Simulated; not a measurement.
# C₂H₅NOSi: single points with varied inputs

How do the results and run time of C₂H₅NOSi respond when the settings are drawn wide?

The runs use an electronic-structure code, Gaussian basis; the settings change from run to run.

## Step 1: The molecule

The structure was relaxed beforehand with PBE0-D4 in a triple-zeta def2 set.

SMILES `O=C=NC[SiH3]`, 10 atoms, charge 0, spin multiplicity 1.

Atoms are counted from 1 here; the program's logs count them from 0.

Bond lengths: O1–C2 1.169 Å, C2–N3 1.195 Å, N3–C4 1.432 Å, C4–Si5 1.896 Å, C4–H6 1.093 Å, C4–H7 1.095 Å, Si5–H8 1.485 Å, Si5–H9 1.484 Å, Si5–H10 1.487 Å. Angles: O1–C2–N3 173.9°, C2–N3–C4 140.9°, N3–C4–Si5 111.7°, N3–C4–H6 108.5°, N3–C4–H7 110.8°, Si5–C4–H6 109.1°, Si5–C4–H7 109.9°, H6–C4–H7 106.7°, C4–Si5–H8 108.9°, C4–Si5–H9 109.6°, C4–Si5–H10 109.0°, H8–Si5–H9 109.6°, H8–Si5–H10 109.9°, H9–Si5–H10 109.9°.

## Step 2: BHLYP/def2-TZVP

This run has charge -1, multiplicity 2, high accuracy, the search for lower states set to full.

in.yaml

```yaml
crystal:
  periodic: [false, false, false]
  atoms:
    - {symbol: O, position_ang: [-1.838563, -2.568095, 0.807122]}
    - {symbol: C, position_ang: [-1.335359, -1.732640, 0.162914]}
    - {symbol: N, position_ang: [-0.931101, -0.870863, -0.560090]}
    - {symbol: C, position_ang: [0.254116, -0.114457, -0.833369]}
    - {symbol: Si, position_ang: [0.604502, 1.157697, 0.527890]}
    - {symbol: H, position_ang: [0.120196, 0.406990, -1.784233]}
    - {symbol: H, position_ang: [1.117492, -0.776980, -0.956814]}
    - {symbol: H, position_ang: [0.787487, 0.444357, 1.817892]}
    - {symbol: H, position_ang: [-0.538589, 2.097494, 0.637534]}
    - {symbol: H, position_ang: [1.842918, 1.905298, 0.183955]}
basis:
  gaussian: {orbitals: def2-TZVP}
total_charge: -1
magnetization: {spin_polarized: true, initial_magnetization: 1}
hamiltonian: {xc: {name: BHLYP}}
accuracy: high
scf: {lower_state_search: full}
```

Launch:

```
$ dft run in.yaml --threads 4 --pin off --events-out ev --progress --plain --max-ram 10444MiB
```

Standard output:

```text
Functional definition: BHLYP
  name "BHLYP"
  cite "Becke, J. Chem. Phys. 98, 1372 (1993) doi:10.1063/1.464304"
  cite "Becke, Phys. Rev. A 38, 3098 (1988) doi:10.1103/PhysRevA.38.3098"
  cite "Lee, Yang & Parr, Phys. Rev. B 37, 785 (1988) doi:10.1103/PhysRevB.37.785"
  parameter a = 0.5
  exchange = (1 - a)*b88_x + a*exact_x
  correlation = lyp_c
3399 factors; integrals over basis functions are off by at most 2.8e-8 eV
mean field evaluation 1: about -13564.7603 eV, gradient 2.3e1 eV
mean field evaluation 2: about -13564.8913 eV, gradient 2.3e1 eV
mean field evaluation 4: about -13567.1743 eV, gradient 3.7e0 eV
mean field evaluation 8: about -13567.2517 eV, gradient 6.5e-1 eV
mean field evaluation 16: about -13567.2615 eV, gradient 1.2e-2 eV
mean field evaluation 32: about -13567.2615 eV, gradient 4.6e-6 eV
mean field evaluation 64: about -13458.8655 eV, gradient 9.4e1 eV
mean field evaluation 96: about -13567.2615 eV, gradient 3.6e-6 eV
mean field evaluation 128: about -13567.2615 eV, gradient 9.0e-4 eV
mean field evaluation 160: about -13567.2605 eV, gradient 1.2e-1 eV
mean field evaluation 192: about -13552.8410 eV, gradient 5.6e1 eV
mean field evaluation 224: about -13567.2615 eV, gradient 4.6e-7 eV
mean field evaluation 256: about -13567.2615 eV, gradient 2.7e-5 eV
mean field evaluation 288: about -13567.2615 eV, gradient 2.5e-3 eV
mean field evaluation 320: about -13567.2578 eV, gradient 2.8e-1 eV
mean field evaluation 352: about -13443.5497 eV, gradient 1.4e2 eV
mean field evaluation 384: about -13567.2615 eV, gradient 1.6e-6 eV
mean field -13567.26149101 eV, -498.5876635745 hartree, gradient 6.5e-8 eV, S^2 0.752550; 12 other end points of the search recorded, 0 dependent functions left out
reference -13567.26152049 eV, -498.5876646579 hartree; 24, 23 occupied and 167, 168 virtual orbitals, 3399 factors
Total energy: -13567.26152049 eV, -498.5876646579 hartree
```

Run time: 81 s. Hardware: 4 threads of Arm Neoverse V2, shared host; peak memory 1.2 GiB.

⟨S²⟩ 0.753.

## Step 3: PBEsol/def2-TZVPD

This run has a grid of angular degree 47, a point charge of -1.00 e beside it, D3(BJ) with three-body dispersion, the search for lower states set to full.

Edit in.yaml of step 2 so:

```diff
@@ -14,7 +14,4 @@
 basis:
-  gaussian: {orbitals: def2-TZVP}
-total_charge: -1
-magnetization: {spin_polarized: true, initial_magnetization: 1}
-hamiltonian: {xc: {name: BHLYP}}
-accuracy: high
+  gaussian: {orbitals: def2-TZVPD, final_grid: {core_spheres: 20, valence_spheres: 16, degree: 47}, point_charges: [{charge: -1.00, position_ang: [5.453, -0.588, -0.670]}]}
+hamiltonian: {xc: {name: PBEsol}, dispersion: d3bjatm}
 scf: {lower_state_search: full}
```

The command is unchanged.

Standard output:

```text
Functional definition: PBEsol
  name "PBEsol"
  cite "Perdew et al., Phys. Rev. Lett. 100, 136406 (2008) doi:10.1103/PhysRevLett.100.136406"
  cite "Perdew, Burke & Ernzerhof, Phys. Rev. Lett. 77, 3865 (1996) doi:10.1103/PhysRevLett.77.3865"
  parent pbesol
  exchange = pbesol_x
  correlation = pbesol_c
1241 factors; their error is unknown
mean field evaluation 1: about -13516.0049 eV, gradient 7.0e1 eV
mean field evaluation 2: about -13496.6446 eV, gradient 1.1e2 eV
mean field evaluation 4: about -13525.0504 eV, gradient 1.9e1 eV
mean field evaluation 8: about -13525.6564 eV, gradient 1.2e-1 eV
mean field evaluation 16: about -13525.6369 eV, gradient 3.0e-4 eV
mean field -13525.63693042 eV, -497.0579891870 hartree, gradient 3.2e-5 eV, S^2 0.000000; 0 other end points of the search recorded, 0 dependent functions left out
reference -13525.63699253 eV, -497.0579914693 hartree; 23, 23 occupied and 216, 216 virtual orbitals, 1241 factors
Total energy: -13525.71877781 eV, -497.0609970230 hartree
```

Wall time 3.6 s (4 threads of Arm Neoverse V2, shared host); peak memory 0.32 GiB.

## Step 4: wB97/STO-3G

Options: unrestricted orbitals, density fitting with cc-pVTZ-jkfit, the search for lower states set to light.

Edit in.yaml of step 3 so:

```diff
@@ -14,4 +14,5 @@
 basis:
-  gaussian: {orbitals: def2-TZVPD, final_grid: {core_spheres: 20, valence_spheres: 16, degree: 47}, point_charges: [{charge: -1.00, position_ang: [5.453, -0.588, -0.670]}]}
-hamiltonian: {xc: {name: PBEsol}, dispersion: d3bjatm}
-scf: {lower_state_search: full}
+  gaussian: {orbitals: STO-3G, fitting: {mean_field: cc-pVTZ-jkfit}}
+magnetization: {spin_polarized: true, initial_magnetization: 0}
+hamiltonian: {xc: {name: wB97}}
+scf: {lower_state_search: light}
```

The command is unchanged.

Standard output:

```text
Functional definition: wB97
  name "wB97"
  cite "Chai & Head-Gordon, J. Chem. Phys. 128, 084106 (2008) doi:10.1063/1.2834918"
  cite "Becke, J. Chem. Phys. 107, 8554 (1997) doi:10.1063/1.475007"
  parameter omega = 0.4/bohr
  parameter cx1 = 1.13116
  parameter cx2 = -2.74915
  parameter cx3 = 12.0900
  parameter cx4 = -5.71642
  parameter css1 = -2.55352
  parameter css2 = 11.8926
  parameter css3 = -26.9452
  parameter css4 = 17.0927
  parameter cos1 = 3.99051
  parameter cos2 = -17.0066
  parameter cos3 = 1.07292
  parameter cos4 = 8.88211
  # The coefficients of nought are those of the uniform gas.
  exchange = spin_sum(e_x_unif_sr(omega)*poly(b97_u_x, 1, cx1, cx2, cx3, cx4)) + exact_x_lr(omega)
  correlation = spin_sum(e_c_pw_same_spin*poly(b97_u_same, 1, css1, css2, css3, css4))
      + integral(e_c_pw_opposite_spin*poly(b97_u_opposite, 1, cos1, cos2, cos3, cos4))
587 factors; integrals over basis functions are off by at most 8.5e-4 eV
587 factors; integrals over basis functions are off by at most 3.5e-7 eV
mean field evaluation 1: about -13400.1945 eV, gradient 2.2e1 eV
mean field evaluation 2: about -13401.3702 eV, gradient 2.0e1 eV
mean field evaluation 4: about -13403.1849 eV, gradient 1.7e0 eV
mean field evaluation 8: about -13403.2038 eV, gradient 4.6e-2 eV
mean field -13403.20383878 eV, -492.5586560571 hartree, gradient 2.0e-5 eV, S^2 0.000000; 0 other end points of the search recorded, 0 dependent functions left out
reference -13403.20383297 eV, -492.5586558439 hartree; 23, 23 occupied and 11, 11 virtual orbitals, 587 factors
Total energy: -13403.20383297 eV, -492.5586558439 hartree
```

It took 1.4 s on 4 threads of Arm Neoverse V2, shared host.

⟨S²⟩ 0.000.

## Step 5: PBE0-DH/STO-3G

Options: charge +1, multiplicity 2, high accuracy.

Edit in.yaml of step 4 so:

```diff
@@ -14,5 +14,6 @@
 basis:
-  gaussian: {orbitals: STO-3G, fitting: {mean_field: cc-pVTZ-jkfit}}
-magnetization: {spin_polarized: true, initial_magnetization: 0}
-hamiltonian: {xc: {name: wB97}}
-scf: {lower_state_search: light}
+  gaussian: {orbitals: STO-3G}
+total_charge: 1
+magnetization: {spin_polarized: true, initial_magnetization: 1}
+hamiltonian: {xc: {name: PBE0-DH}}
+accuracy: high
```

The command is unchanged.

Standard output:

```text
Functional definition: PBE0-DH
  name "PBE0-DH"
  cite "Brémond & Adamo, J. Chem. Phys. 135, 024106 (2011) doi:10.1063/1.3604569"
  cite "Perdew, Burke & Ernzerhof, Phys. Rev. Lett. 77, 3865 (1996) doi:10.1103/PhysRevLett.77.3865"
  parameter a = 1/2
  parameter c = 1/8
  exchange = (1 - a)*pbe_x + a*exact_x
  correlation = (1 - c)*pbe_c + c*(mp2_os + mp2_ss)
690 factors; integrals over basis functions are off by at most 3.0e-8 eV
mean field evaluation 1: about -13380.4672 eV, gradient 2.2e1 eV
mean field evaluation 2: about -13380.4572 eV, gradient 2.2e1 eV
mean field evaluation 4: about -13383.3709 eV, gradient 7.9e0 eV
mean field evaluation 8: about -13383.8004 eV, gradient 2.2e-1 eV
mean field evaluation 16: about -13383.7992 eV, gradient 5.4e-3 eV
mean field evaluation 32: about -13383.7992 eV, gradient 9.5e-8 eV
mean field -13383.79923023 eV, -491.8455498461 hartree, gradient 9.5e-8 eV, S^2 0.794448; 2 other end points of the search recorded, 0 dependent functions left out
9 core orbitals not correlated: weight in the atoms' cores, before any rotation towards them, 1.000 or more for the frozen orbitals, at most 0.000 for the correlated occupied ones
reference -13383.79923135 eV, -491.8455498872 hartree; 14, 13 occupied and 11, 12 virtual orbitals, 690 factors
second order -10.34623547 eV of doubles, -0.00000000 eV of singles
Total energy: -13385.09251078 eV, -491.8930770298 hartree
```

Run time: 1.9 s. Hardware: 4 threads of Arm Neoverse V2, shared host.

⟨S²⟩ 0.794.

## Step 6: B3LYP/ANO-RCC-VTZP

Set apart from the defaults: D3(BJ) with three-body dispersion.

Edit in.yaml of step 5 so:

```diff
@@ -14,6 +14,4 @@
 basis:
-  gaussian: {orbitals: STO-3G}
-total_charge: 1
-magnetization: {spin_polarized: true, initial_magnetization: 1}
-hamiltonian: {xc: {name: PBE0-DH}}
-accuracy: high
+  gaussian: {orbitals: ANO-RCC-VTZP}
+hamiltonian: {xc: {name: B3LYP}, dispersion: d3bjatm}
+output: {forces: true}
```

Launched as before.

Standard output:

```text
Functional definition: B3LYP
  name "B3LYP"
  cite "Stephens, Devlin, Chabalowski & Frisch, J. Phys. Chem. 98, 11623 (1994) doi:10.1021/j100096a001"
  cite "Becke, Phys. Rev. A 38, 3098 (1988) doi:10.1103/PhysRevA.38.3098"
  cite "Lee, Yang & Parr, Phys. Rev. B 37, 785 (1988) doi:10.1103/PhysRevB.37.785"
  cite "Vosko, Wilk & Nusair, Can. J. Phys. 58, 1200 (1980) doi:10.1139/p80-159"
  parameter a0 = 0.2
  parameter ax = 0.72
  parameter ac = 0.81
  exchange = (1 - a0 - ax)*slater_x + ax*b88_x + a0*exact_x
  correlation = (1 - ac)*vwn_rpa_c + ac*lyp_c
1510 factors; their error is unknown
mean field evaluation 1: about -13585.6266 eV, gradient 6.2e1 eV
mean field evaluation 2: about -13577.8087 eV, gradient 8.7e1 eV
mean field evaluation 4: about -13592.7451 eV, gradient 9.0e0 eV
mean field evaluation 8: about -13592.8859 eV, gradient 1.4e-1 eV
mean field evaluation 16: about -13592.9389 eV, gradient 9.6e-5 eV
mean field -13592.93893017 eV, -499.5312920587 hartree, gradient 3.4e-5 eV, S^2 0.000000; 0 other end points of the search recorded, 0 dependent functions left out
the calculation of the forces begins
reference -13592.93924916 eV, -499.5313037814 hartree; 23, 23 occupied and 201, 201 virtual orbitals, 1510 factors
Total energy: -13593.29893555 eV, -499.5445220126 hartree
Relativity: scalar
Atom 0 at    -1.838563    -2.568095     0.807122 Å, force    -0.132507    -0.221522     0.173815 eV/Å
Atom 1 at    -1.335359    -1.732640     0.162914 Å, force     0.106991     0.159989    -0.124747 eV/Å
Atom 2 at    -0.931101    -0.870863    -0.560090 Å, force    -0.226162    -0.107502    -0.001849 eV/Å
Atom 3 at     0.254116    -0.114457    -0.833369 Å, force     0.271137     0.104481    -0.187864 eV/Å
Atom 4 at     0.604502     1.157697     0.527890 Å, force     0.046954     0.137650     0.138961 eV/Å
Atom 5 at     0.120196     0.406990    -1.784233 Å, force     0.014562    -0.050056     0.070628 eV/Å
Atom 6 at     1.117492    -0.776980    -0.956814 Å, force    -0.060872     0.042150     0.000446 eV/Å
Atom 7 at     0.787487     0.444357     1.817892 Å, force    -0.015907     0.041202    -0.082833 eV/Å
Atom 8 at    -0.538589     2.097494     0.637534 Å, force     0.069924    -0.061238    -0.007030 eV/Å
Atom 9 at     1.842918     1.905298     0.183955 Å, force    -0.074120    -0.045153     0.020472 eV/Å
Dipole moment:     0.424175     0.341827    -0.243941 e Å
```

Run time: 7.5 s. Hardware: 4 threads of Arm Neoverse V2, shared host; peak memory 0.81 GiB.

Largest force 0.346 eV/Å, dipole 2.87 D.

[end of part 1 of 2]
